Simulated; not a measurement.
Molecular dynamics of Ca$_{4}$H$_{3}$NF$_{8}$

Input:

```yaml
accuracy: low
crystal:
  lattice:
    - [5.462, 0.0, 0.0]
    - [0.0, 5.462, 0.0]
    - [0.0, 0.0, 18.0965]
  atoms:
    - { symbol: Ca, position: [0.0, 0.0, 0.0552593] }
    - { symbol: F, position: [0.25, 0.75, 0.281629] }
    - { symbol: F, position: [0.25, 0.25, 0.281629] }
    - { symbol: Ca, position: [0.0, 0.5, 0.2061725] }
    - { symbol: F, position: [0.25, 0.25, 0.1307159] }
    - { symbol: F, position: [0.25, 0.75, 0.1307159] }
    - { symbol: Ca, position: [0.5, 0.0, 0.2061725] }
    - { symbol: F, position: [0.75, 0.75, 0.1307159] }
    - { symbol: F, position: [0.75, 0.25, 0.1307159] }
    - { symbol: Ca, position: [0.5, 0.5, 0.0552593] }
    - { symbol: F, position: [0.75, 0.25, 0.281629] }
    - { symbol: F, position: [0.75, 0.75, 0.281629] }
    - { symbol: "N", position: [0.2356124, 0.5197899, 0.4434709] }
    - { symbol: H, position: [0.4073253, 0.5082812, 0.4644695] }
    - { symbol: H, position: [0.159673, 0.6735096, 0.4644695] }
    - { symbol: H, position: [0.1398389, 0.3775788, 0.4644695] }
basis:
  ecutwfc: 420.0
kpoints:
  mp_grid: { grid: [2, 2, 1] }
hamiltonian:
  xc: pbe
  dispersion: d3bj
  pseudopotentials: { kind: paw, paw: { folder: soft_1 } }
scf:
  occupations: { method: fermi_dirac, width: 0.02 }
  lower_state_search: "off"
md:
  timestep: 0.5
  n_steps: 200
  ensemble: nve
  initial_velocities: zero
  seed: 704755
  initial_site_velocities:
    - { site: 12, velocity: [0.0, 0.0, -0.021289] }
    - { site: 13, velocity: [0.0, 0.0, -0.021289] }
    - { site: 14, velocity: [0.0, 0.0, -0.021289] }
    - { site: 15, velocity: [0.0, 0.0, -0.021289] }
  constraints: [{ sites: [0, 9] }]
```

Run as:

```bash
$ dft run input.yaml --threads 1 --pin off --max-ram 3072MiB --backend cpu --events-out ev --progress --plain --runs-dir out
```

It starts from an unrelaxed structure (largest force component 3.80 eV/Å).

Output, in part (step lines):

```
md step     0: t =     0.00 fs  T =   221.0 K  F+E_penalty+E_count = -14179.90145489 eV  E_kin = 0.399999 eV  conserved = -14179.50145546 eV  (46 SCF iters)
md step     1: t =     0.50 fs  T =   224.4 K  F+E_penalty+E_count = -14179.90756165 eV  E_kin = 0.406086 eV  conserved = -14179.50147605 eV  (15 SCF iters)
md step     2: t =     1.00 fs  T =   231.6 K  F+E_penalty+E_count = -14179.92057845 eV  E_kin = 0.419045 eV  conserved = -14179.50153302 eV  (21 SCF iters)
md step     3: t =     1.50 fs  T =   242.0 K  F+E_penalty+E_count = -14179.93961327 eV  E_kin = 0.438010 eV  conserved = -14179.50160337 eV  (22 SCF iters)
md step     4: t =     2.00 fs  T =   255.2 K  F+E_penalty+E_count = -14179.96356655 eV  E_kin = 0.461906 eV  conserved = -14179.50166102 eV  (23 SCF iters)
md step     5: t =     2.50 fs  T =   270.7 K  F+E_penalty+E_count = -14179.99154431 eV  E_kin = 0.489857 eV  conserved = -14179.50168702 eV  (8 SCF iters)
md step     6: t =     3.00 fs  T =   288.2 K  F+E_penalty+E_count = -14180.02314816 eV  E_kin = 0.521472 eV  conserved = -14179.50167636 eV  (11 SCF iters)
md step     7: t =     3.50 fs  T =   307.7 K  F+E_penalty+E_count = -14180.05854148 eV  E_kin = 0.556902 eV  conserved = -14179.50163919 eV  (12 SCF iters)
[... lines left out ...]
```

The steps, from the saved trajectory:

```json
{"time (fs)": "0.0", "T (K)": "221", "potential energy less start (eV)": "0.000", "conserved less start (meV/atom)": "0.00"}
{"time (fs)": "3.0", "T (K)": "288", "potential energy less start (eV)": "-0.122", "conserved less start (meV/atom)": "-0.01"}
{"time (fs)": "6.0", "T (K)": "447", "potential energy less start (eV)": "-0.409", "conserved less start (meV/atom)": "-0.01"}
{"time (fs)": "9.0", "T (K)": "686", "potential energy less start (eV)": "-0.842", "conserved less start (meV/atom)": "-0.01"}
{"time (fs)": "12.0", "T (K)": "992", "potential energy less start (eV)": "-1.395", "conserved less start (meV/atom)": "-0.02"}
{"time (fs)": "15.0", "T (K)": "1358", "potential energy less start (eV)": "-2.058", "conserved less start (meV/atom)": "-0.01"}
{"time (fs)": "18.0", "T (K)": "1804", "potential energy less start (eV)": "-2.865", "conserved less start (meV/atom)": "-0.04"}
{"time (fs)": "21.0", "T (K)": "2190", "potential energy less start (eV)": "-3.565", "conserved less start (meV/atom)": "-0.12"}
{"time (fs)": "24.0", "T (K)": "2299", "potential energy less start (eV)": "-3.761", "conserved less start (meV/atom)": "-0.06"}
{"time (fs)": "27.0", "T (K)": "2364", "potential energy less start (eV)": "-3.878", "conserved less start (meV/atom)": "0.00"}
{"time (fs)": "30.0", "T (K)": "2685", "potential energy less start (eV)": "-4.459", "conserved less start (meV/atom)": "-0.08"}
{"time (fs)": "33.0", "T (K)": "2917", "potential energy less start (eV)": "-4.881", "conserved less start (meV/atom)": "-0.13"}
{"time (fs)": "36.0", "T (K)": "2837", "potential energy less start (eV)": "-4.734", "conserved less start (meV/atom)": "-0.06"}
{"time (fs)": "39.0", "T (K)": "2644", "potential energy less start (eV)": "-4.385", "conserved less start (meV/atom)": "-0.02"}
{"time (fs)": "42.0", "T (K)": "2442", "potential energy less start (eV)": "-4.019", "conserved less start (meV/atom)": "-0.05"}
{"time (fs)": "45.0", "T (K)": "2227", "potential energy less start (eV)": "-3.630", "conserved less start (meV/atom)": "-0.01"}
{"time (fs)": "48.0", "T (K)": "2056", "potential energy less start (eV)": "-3.322", "conserved less start (meV/atom)": "-0.05"}
{"time (fs)": "51.0", "T (K)": "1848", "potential energy less start (eV)": "-2.944", "conserved less start (meV/atom)": "-0.04"}
{"time (fs)": "54.0", "T (K)": "1634", "potential energy less start (eV)": "-2.556", "conserved less start (meV/atom)": "0.00"}
{"time (fs)": "57.0", "T (K)": "1545", "potential energy less start (eV)": "-2.397", "conserved less start (meV/atom)": "-0.04"}
{"time (fs)": "60.0", "T (K)": "1516", "potential energy less start (eV)": "-2.343", "conserved less start (meV/atom)": "-0.03"}
{"time (fs)": "63.0", "T (K)": "1461", "potential energy less start (eV)": "-2.244", "conserved less start (meV/atom)": "-0.06"}
{"time (fs)": "66.0", "T (K)": "1364", "potential energy less start (eV)": "-2.069", "conserved less start (meV/atom)": "-0.05"}
{"time (fs)": "69.0", "T (K)": "1255", "potential energy less start (eV)": "-1.872", "conserved less start (meV/atom)": "-0.02"}
{"time (fs)": "72.0", "T (K)": "1151", "potential energy less start (eV)": "-1.684", "conserved less start (meV/atom)": "-0.04"}
{"time (fs)": "75.0", "T (K)": "1156", "potential energy less start (eV)": "-1.692", "conserved less start (meV/atom)": "0.01"}
{"time (fs)": "78.0", "T (K)": "1360", "potential energy less start (eV)": "-2.062", "conserved less start (meV/atom)": "-0.06"}
{"time (fs)": "81.0", "T (K)": "1497", "potential energy less start (eV)": "-2.310", "conserved less start (meV/atom)": "-0.09"}
{"time (fs)": "84.0", "T (K)": "1536", "potential energy less start (eV)": "-2.380", "conserved less start (meV/atom)": "0.02"}
{"time (fs)": "87.0", "T (K)": "1801", "potential energy less start (eV)": "-2.859", "conserved less start (meV/atom)": "-0.04"}
{"time (fs)": "90.0", "T (K)": "2165", "potential energy less start (eV)": "-3.520", "conserved less start (meV/atom)": "-0.09"}
{"time (fs)": "93.0", "T (K)": "2367", "potential energy less start (eV)": "-3.884", "conserved less start (meV/atom)": "-0.05"}
{"time (fs)": "96.0", "T (K)": "2536", "potential energy less start (eV)": "-4.191", "conserved less start (meV/atom)": "-0.08"}
{"time (fs)": "99.0", "T (K)": "2693", "potential energy less start (eV)": "-4.473", "conserved less start (meV/atom)": "0.00"}
```

The run went to its last step. The conserved energy stayed within 0.17 meV per atom of its start (net change -0.059 meV per atom), so the integration is sound. A run of 0.1 ps of so small a system gives no equilibrium averages. Limits of this set-up: coarse k mesh, thin slab, slab without dipole correction, low accuracy level.

Mean squared displacements from the first frame to the last: Ca 0.31 Å², F 2.15 Å², N 1.50 Å², H 2.34 Å².

Last frame:

```xyz
16
Lattice="5.4620 0.0000 0.0000 0.0000 5.4620 0.0000 0.0000 0.0000 18.0965" Properties=species:S:1:pos:R:3
Ca 0.000 0.000 1.000
F 1.176 4.342 3.954
F 1.226 1.161 4.179
Ca 0.038 2.740 4.536
F 1.365 1.368 0.422
F 1.365 4.095 0.424
Ca 2.889 -0.010 4.481
F 4.093 4.098 0.453
F 4.093 1.363 0.463
Ca 2.731 2.731 1.000
F 3.998 1.501 5.134
F 3.990 3.950 5.138
N 1.390 2.809 6.806
H 2.231 2.565 6.334
H 1.074 3.701 7.106
H 1.023 2.143 7.460
```

Run time: 16 min on 1 thread of AMD EPYC 7B13 (Zen 3) (shared host), peak memory 0.8 GiB.
